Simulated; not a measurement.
# Ti3O4: the cost of one run

Program: an electronic-structure code. Level of theory: DFT PBE, scalar-relativistic, plane waves, PAW. These are calculated values, not measurements.

## Step 1: Starting point

Symmetry: Cmmm, No. 65, orthorhombic system. Conventional cell: a = 5.840 Å, b = 8.143 Å, c = 3.014 Å, α = 90.00°, β = 90.00°, γ = 90.00°. Ti (site symmetry mmm) is surrounded by 6 O at 2.04 to 2.09 Å. Around Ti (site symmetry 2/m) lie 6 O at 2.04 to 2.10 Å. O (site symmetry 2mm) is surrounded by 4 Ti at 2.04 Å. O (site symmetry m2m) has 5 Ti at 2.09 to 2.10 Å in its first shell of neighbours.

Coordinates:

```
Ti O
1.0
     8.76071   -4.07158    0.00000
     0.00000    8.14316    0.00000
     0.00000    0.00000    9.04252
Ti O
27 36
Cartesian
  0.0000 0.0000 1.5071
  0.0000 0.0000 4.5213
  0.0000 0.0000 7.5354
  2.9202 4.0716 1.5071
  2.9202 4.0716 4.5213
  2.9202 4.0716 7.5354
  5.8405 0.0000 1.5071
  5.8405 0.0000 4.5213
  5.8405 0.0000 7.5354
  1.4601 6.1074 0.0000
  1.4601 6.1074 3.0142
  1.4601 6.1074 6.0284
  4.3804 2.0358 0.0000
  4.3804 2.0358 3.0142
  4.3804 2.0358 6.0284
  7.3006 -2.0358 0.0000
  7.3006 -2.0358 3.0142
  7.3006 -2.0358 6.0284
  1.4601 2.0358 0.0000
  1.4601 2.0358 3.0142
  1.4601 2.0358 6.0284
  4.3804 -2.0358 0.0000
  4.3804 -2.0358 3.0142
  4.3804 -2.0358 6.0284
  7.3006 2.0358 0.0000
  7.3006 2.0358 3.0142
  7.3006 2.0358 6.0284
  1.5477 4.0716 0.0000
  1.5477 4.0716 3.0142
  1.5477 4.0716 6.0284
  4.4680 0.0000 0.0000
  4.4680 0.0000 3.0142
  4.4680 0.0000 6.0284
  7.3882 4.0716 0.0000
  7.3882 4.0716 3.0142
  7.3882 4.0716 6.0284
  0.0000 6.0493 1.5071
  0.0000 6.0493 4.5213
  0.0000 6.0493 7.5354
  2.9202 1.9777 1.5071
  2.9202 1.9777 4.5213
  2.9202 1.9777 7.5354
  5.8405 -2.0939 1.5071
  5.8405 -2.0939 4.5213
  5.8405 -2.0939 7.5354
  1.3725 0.0000 0.0000
  1.3725 0.0000 3.0142
  1.3725 0.0000 6.0284
  4.2927 4.0716 0.0000
  4.2927 4.0716 3.0142
  4.2927 4.0716 6.0284
  7.2130 0.0000 0.0000
  7.2130 0.0000 3.0142
  7.2130 0.0000 6.0284
  0.0000 2.0939 1.5071
  0.0000 2.0939 4.5213
  0.0000 2.0939 7.5354
  2.9202 6.1655 1.5071
  2.9202 6.1655 4.5213
  2.9202 6.1655 7.5354
  5.8405 2.0939 1.5071
  5.8405 2.0939 4.5213
  5.8405 2.0939 7.5354
```

The runs take a perfect supercell of 63 atoms; the defect goes to fractional position (0.333, 0.167, 0.500).

## Step 2: The perfect supercell

input.yaml

```yaml
crystal:
  lattice:
    - [8.760714, -4.07158, 0.0]
    - [0.0, 8.14316, 0.0]
    - [0.0, 0.0, 9.042521]
  atoms:
    - { symbol: Ti, position: [0.0, 0.0, 0.166667] }
    - { symbol: Ti, position: [0.0, 0.0, 0.5] }
    - { symbol: Ti, position: [0.0, 0.0, 0.833333] }
    - { symbol: Ti, position: [0.333333, 0.666667, 0.166667] }
    - { symbol: Ti, position: [0.333333, 0.666667, 0.5] }
    - { symbol: Ti, position: [0.333333, 0.666667, 0.833333] }
    - { symbol: Ti, position: [0.666667, 0.333333, 0.166667] }
    - { symbol: Ti, position: [0.666667, 0.333333, 0.5] }
    - { symbol: Ti, position: [0.666667, 0.333333, 0.833333] }
    - { symbol: Ti, position: [0.166667, 0.833333, 0.0] }
    - { symbol: Ti, position: [0.166667, 0.833333, 0.333333] }
    - { symbol: Ti, position: [0.166667, 0.833333, 0.666667] }
    - { symbol: Ti, position: [0.5, 0.5, 0.0] }
    - { symbol: Ti, position: [0.5, 0.5, 0.333333] }
    - { symbol: Ti, position: [0.5, 0.5, 0.666667] }
    - { symbol: Ti, position: [0.833333, 0.166667, 0.0] }
    - { symbol: Ti, position: [0.833333, 0.166667, 0.333333] }
    - { symbol: Ti, position: [0.833333, 0.166667, 0.666667] }
    - { symbol: Ti, position: [0.166667, 0.333333, 0.0] }
    - { symbol: Ti, position: [0.166667, 0.333333, 0.333333] }
    - { symbol: Ti, position: [0.166667, 0.333333, 0.666667] }
    - { symbol: Ti, position: [0.5, 0.0, 0.0] }
    - { symbol: Ti, position: [0.5, 0.0, 0.333333] }
    - { symbol: Ti, position: [0.5, 0.0, 0.666667] }
    - { symbol: Ti, position: [0.833333, 0.666667, 0.0] }
    - { symbol: Ti, position: [0.833333, 0.666667, 0.333333] }
    - { symbol: Ti, position: [0.833333, 0.666667, 0.666667] }
    - { symbol: O, position: [0.176667, 0.588334, 0.0] }
    - { symbol: O, position: [0.176667, 0.588334, 0.333333] }
    - { symbol: O, position: [0.176667, 0.588334, 0.666667] }
    - { symbol: O, position: [0.510001, 0.255, 0.0] }
    - { symbol: O, position: [0.510001, 0.255, 0.333333] }
    - { symbol: O, position: [0.510001, 0.255, 0.666667] }
    - { symbol: O, position: [0.843334, 0.921667, 0.0] }
    - { symbol: O, position: [0.843334, 0.921667, 0.333333] }
    - { symbol: O, position: [0.843334, 0.921667, 0.666667] }
    - { symbol: O, position: [0.0, 0.742866, 0.166667] }
    - { symbol: O, position: [0.0, 0.742866, 0.5] }
    - { symbol: O, position: [0.0, 0.742866, 0.833333] }
    - { symbol: O, position: [0.333333, 0.409533, 0.166667] }
    - { symbol: O, position: [0.333333, 0.409533, 0.5] }
    - { symbol: O, position: [0.333333, 0.409533, 0.833333] }
    - { symbol: O, position: [0.666667, 0.076199, 0.166667] }
    - { symbol: O, position: [0.666667, 0.076199, 0.5] }
    - { symbol: O, position: [0.666667, 0.076199, 0.833333] }
    - { symbol: O, position: [0.156666, 0.078333, 0.0] }
    - { symbol: O, position: [0.156666, 0.078333, 0.333333] }
    - { symbol: O, position: [0.156666, 0.078333, 0.666667] }
    - { symbol: O, position: [0.489999, 0.745, 0.0] }
    - { symbol: O, position: [0.489999, 0.745, 0.333333] }
    - { symbol: O, position: [0.489999, 0.745, 0.666667] }
    - { symbol: O, position: [0.823333, 0.411666, 0.0] }
    - { symbol: O, position: [0.823333, 0.411666, 0.333333] }
    - { symbol: O, position: [0.823333, 0.411666, 0.666667] }
    - { symbol: O, position: [0.0, 0.257134, 0.166667] }
    - { symbol: O, position: [0.0, 0.257134, 0.5] }
    - { symbol: O, position: [0.0, 0.257134, 0.833333] }
    - { symbol: O, position: [0.333333, 0.923801, 0.166667] }
    - { symbol: O, position: [0.333333, 0.923801, 0.5] }
    - { symbol: O, position: [0.333333, 0.923801, 0.833333] }
    - { symbol: O, position: [0.666667, 0.590467, 0.166667] }
    - { symbol: O, position: [0.666667, 0.590467, 0.5] }
    - { symbol: O, position: [0.666667, 0.590467, 0.833333] }
basis:
  ecutwfc: 420
  fft_grid_basis: typed
kpoints:
  mp_grid: { grid: [2, 2, 1] }
hamiltonian:
  xc: pbe
  pseudopotentials: { kind: paw }
scf:
  occupations: { method: gaussian, width: 0.05 }
output:
  forces: true
  stress: false
  eigenvalues: true
  bader: false
  write_density: true
  volumetric_format: npy
```

Command:

```bash
$ dft run input.yaml --threads 8 --pin off --max-ram 16384MiB --backend cpu --events-out ev --progress --plain --runs-dir out
```

What time and memory should one allow on 8 threads of Arm Neoverse N1, shared host?

About 16 s, with a peak of 3.2 GiB.
